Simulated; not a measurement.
# C6H4F6MgO2: one molecule under many settings, part 2 of 2

Gaussian basis; the settings change from run to run.

**9. HSE06/cc-pVTZ-DK**

Options: coordinates scaled by 1.12, D4 dispersion, the search for lower states set to off.

The input, in.yaml:

```yaml
crystal:
  periodic: [false, false, false]
  atoms:
    - {symbol: C, position_ang: [-3.057699, -3.145158, -0.375839]}
    - {symbol: Mg, position_ang: [-1.448543, -1.488087, -0.183689]}
    - {symbol: O, position_ang: [-1.470759, 0.710032, -0.011729]}
    - {symbol: C, position_ang: [-0.368881, 1.570397, 0.108009]}
    - {symbol: C, position_ang: [-0.795366, 3.235442, 0.223185]}
    - {symbol: F, position_ang: [-1.662529, 3.453853, 1.416308]}
    - {symbol: F, position_ang: [0.395864, 4.125523, 0.347816]}
    - {symbol: F, position_ang: [-1.555760, 3.647874, -0.991219]}
    - {symbol: C, position_ang: [1.140022, 1.175842, 0.145441]}
    - {symbol: C, position_ang: [1.581670, -0.317061, 0.044615]}
    - {symbol: C, position_ang: [3.262538, -0.691244, 0.091119]}
    - {symbol: F, position_ang: [3.658052, -1.398988, -1.160191]}
    - {symbol: F, position_ang: [3.548966, -1.587688, 1.247711]}
    - {symbol: F, position_ang: [4.117410, 0.524527, 0.225223]}
    - {symbol: O, position_ang: [0.753740, -1.442454, -0.084429]}
    - {symbol: H, position_ang: [-4.083913, -2.727227, -0.900130]}
    - {symbol: H, position_ang: [-3.376025, -3.598908, 0.718161]}
    - {symbol: H, position_ang: [-2.663207, -4.089469, -1.050711]}
    - {symbol: H, position_ang: [1.977603, 2.037865, 0.253517]}
basis:
  gaussian: {orbitals: cc-pVTZ-DK}
hamiltonian: {xc: {name: HSE06}, dispersion: d4}
scf: {lower_state_search: off}
output: {forces: true}
```

Run with:

```console
$ dft run in.yaml --threads 11 --pin off --events-out ev --progress --plain --max-ram 174080MiB --backend cuda --devices 0, --max-vram 75GiB
```

Standard output, shortened:

```text
Functional definition: HSE06
  name "HSE06"
  cite "Heyd, Scuseria & Ernzerhof, J. Chem. Phys. 118, 8207 (2003) doi:10.1063/1.1564060"
  cite "Krukau, Vydrov, Izmaylov & Scuseria, J. Chem. Phys. 125, 224106 (2006) doi:10.1063/1.2404663"
  cite "Heyd & Scuseria, J. Chem. Phys. 120, 7274 (2004) doi:10.1063/1.1668634"
  cite "Ernzerhof & Perdew, J. Chem. Phys. 109, 3313 (1998) doi:10.1063/1.476928"
  cite "Perdew, Burke & Ernzerhof, Phys. Rev. Lett. 77, 3865 (1996) doi:10.1103/PhysRevLett.77.3865"
  parent pbe
[...]
  # The whole range is PBE's own exchange, as in plane waves. The composition of these papers is wPBEh.
[...]
2783 factors; their error is unknown
185 factors; integrals over basis functions are off by at most 8.3e-7 eV
[...]
Atom 11 at     3.658052    -1.398988    -1.160191 Å, force    -1.250730     2.503095     4.493622 eV/Å
Atom 12 at     3.548966    -1.587688     1.247711 Å, force    -0.858820     3.178764    -4.143195 eV/Å
Atom 13 at     4.117410     0.524527     0.225223 Å, force    -2.909994    -4.254539    -0.465712 eV/Å
Atom 14 at     0.753740    -1.442454    -0.084429 Å, force     3.385048     5.650539     0.615529 eV/Å
Atom 15 at    -4.083913    -2.727227    -0.900130 Å, force     2.585794    -1.061766     1.319433 eV/Å
Atom 16 at    -3.376025    -3.598908     0.718161 Å, force     0.797355     1.138889    -2.755551 eV/Å
Atom 17 at    -2.663207    -4.089469    -1.050711 Å, force    -1.002376     2.379151     1.699073 eV/Å
Atom 18 at     1.977603     2.037865     0.253517 Å, force    -2.318928    -2.386756    -0.299598 eV/Å
Dipole moment:     0.009812     0.010322    -0.001664 e Å
Checks for a lower state left out: stability, starts, cluster_reference, orbital_swaps, neighbouring_geometries, increment
```

It took 3.9 s on 1 × H100 with 11 threads of AMD EPYC 7R13, shared host; peak host memory 1.5 GiB.

Largest force 6.616 eV/Å, dipole 0.07 D.

**10. PBEsol/def2-SVP**

This run has charge +1, multiplicity 2, restricted open-shell orbitals, D3(BJ) dispersion, the search for lower states set to off.

The input, in.yaml:

```yaml
crystal:
  periodic: [false, false, false]
  atoms:
    - {symbol: C, position_ang: [-2.730089, -2.808177, -0.335570]}
    - {symbol: Mg, position_ang: [-1.293342, -1.328649, -0.164008]}
    - {symbol: O, position_ang: [-1.313178, 0.633957, -0.010472]}
    - {symbol: C, position_ang: [-0.329358, 1.402140, 0.096437]}
    - {symbol: C, position_ang: [-0.710149, 2.888788, 0.199272]}
    - {symbol: F, position_ang: [-1.484401, 3.083798, 1.264561]}
    - {symbol: F, position_ang: [0.353450, 3.683503, 0.310550]}
    - {symbol: F, position_ang: [-1.389071, 3.257030, -0.885017]}
    - {symbol: C, position_ang: [1.017877, 1.049859, 0.129858]}
    - {symbol: C, position_ang: [1.412205, -0.283090, 0.039835]}
    - {symbol: C, position_ang: [2.912980, -0.617182, 0.081356]}
    - {symbol: F, position_ang: [3.266118, -1.249097, -1.035885]}
    - {symbol: F, position_ang: [3.168719, -1.417579, 1.114028]}
    - {symbol: F, position_ang: [3.676259, 0.468328, 0.201092]}
    - {symbol: O, position_ang: [0.672983, -1.287905, -0.075383]}
    - {symbol: H, position_ang: [-3.646351, -2.435024, -0.803687]}
    - {symbol: H, position_ang: [-3.014308, -3.213311, 0.641215]}
    - {symbol: H, position_ang: [-2.377863, -3.651312, -0.938135]}
    - {symbol: H, position_ang: [1.765717, 1.819523, 0.226354]}
basis:
  gaussian: {orbitals: def2-SVP}
total_charge: 1
magnetization: {spin_polarized: false, initial_magnetization: 1}
hamiltonian: {xc: {name: PBEsol}, dispersion: d3bj}
scf: {lower_state_search: off}
output: {forces: true}
```

Run with:

```console
$ dft run in.yaml --threads 11 --pin off --events-out ev --progress --plain --max-ram 174080MiB --backend cpu
```

Standard output, shortened:

```text
Functional definition: PBEsol
  name "PBEsol"
  cite "Perdew et al., Phys. Rev. Lett. 100, 136406 (2008) doi:10.1103/PhysRevLett.100.136406"
  cite "Perdew, Burke & Ernzerhof, Phys. Rev. Lett. 77, 3865 (1996) doi:10.1103/PhysRevLett.77.3865"
  parent pbesol
[...]
2533 factors; their error is unknown
[...]
mean field -31969.49566153 eV, -1174.8572958586 hartree, gradient 1.8e-6 eV, S^2 0.750000; 0 other end points of the search recorded, 0 dependent functions left out
[...]
reference -31969.49571108 eV, -1174.8572976796 hartree; 61, 60 occupied and 173, 174 virtual orbitals, 2533 factors
Total energy: -31969.70313193 eV, -1174.8649202555 hartree
Atom 0 at    -2.730089    -2.808177    -0.335570 Å, force    -1.360766    -1.375644    -0.060765 eV/Å
Atom 1 at    -1.293342    -1.328649    -0.164008 Å, force     0.602828     0.470336     0.070325 eV/Å
[...]
Atom 11 at     3.266118    -1.249097    -1.035885 Å, force    -0.289625    -0.054905    -0.205179 eV/Å
Atom 12 at     3.168719    -1.417579     1.114028 Å, force    -0.332705    -0.063941     0.185713 eV/Å
Atom 13 at     3.676259     0.468328     0.201092 Å, force    -0.210281     0.365942     0.033025 eV/Å
Atom 14 at     0.672983    -1.287905    -0.075383 Å, force    -0.807675    -0.450208    -0.240726 eV/Å
Atom 15 at    -3.646351    -2.435024    -0.803687 Å, force    -0.312146     0.859730    -0.348395 eV/Å
Atom 16 at    -3.014308    -3.213311     0.641215 Å, force     0.221948     0.135156     0.884439 eV/Å
Atom 17 at    -2.377863    -3.651312    -0.938135 Å, force     0.839152    -0.228114    -0.473815 eV/Å
Atom 18 at     1.765717     1.819523     0.226354 Å, force     0.608656     0.626490     0.078443 eV/Å
Dipole moment:    -1.342365    -1.295681    -0.177691 e Å
Checks for a lower state left out: stability, starts, cluster_reference, orbital_swaps, neighbouring_geometries, increment
```

Run time: 4.6 s. Hardware: 11 threads of AMD EPYC 7R13, shared host; peak memory 1.5 GiB.

Largest force 1.936 eV/Å.

**11. All runs side by side**

| level | charge | multiplicity | geometry | functions | energy (eV) | time |
| --- | --- | --- | --- | --- | --- | --- |
| PBE-QIDH/6-31G* | 1 | 2 | relaxed | 237 | -32076.340 | 8.5 s |
| B2GP-PLYP/cc-pVTZ-DK | 1 | 2 | shaken | 510 | -32130.830 | 16 s |
| B2GP-PLYP/cc-pVTZ-DK | -1 | 2 | shaken | 510 | -32138.144 | 5.5 s |
| PBE0-DH/cc-pVTZ-DK | 1 | 2 | relaxed | 510 | -32127.123 | 14 s |
| r2SCANh/6-31G* | 0 | 3 | relaxed, point charge | 237 | -32111.402 | 29 s |
| PBE/6-31G* | 0 | 3 | relaxed | 237 | -32095.163 | 17 s |
| SVWN5/cc-pVDZ | 0 | 1 | relaxed | 234 | -31916.515 | 1.4 s |
| HSE06/cc-pVTZ-DK | 0 | 1 | scaled | 510 | -32128.800 | 3.9 s |
| PBEsol/def2-SVP | 1 | 2 | relaxed | 234 | -31969.703 | 4.6 s |

**12. Summary of results**

The summary covers parts 1 to 2.

```
quantity                 value
    runs                     9
quickest  SVWN5/cc-pVDZ, 1.4 s
 slowest  r2SCANh/6-31G*, 29 s
```

**Reading.** The runs differ in state or geometry as well as level, so their energies can't be set against each other. Run time spans a factor of 20, from SVWN5/cc-pVDZ to r2SCANh/6-31G*. The jobs differ in tasks and options as well as level. At the PBE0-D4/def2-TZVP geometry and in the same state, runs without warnings or point charges leave forces up to 0.93 eV/Å (SVWN5/cc-pVDZ), against 6.6 eV/Å where the atoms were moved.
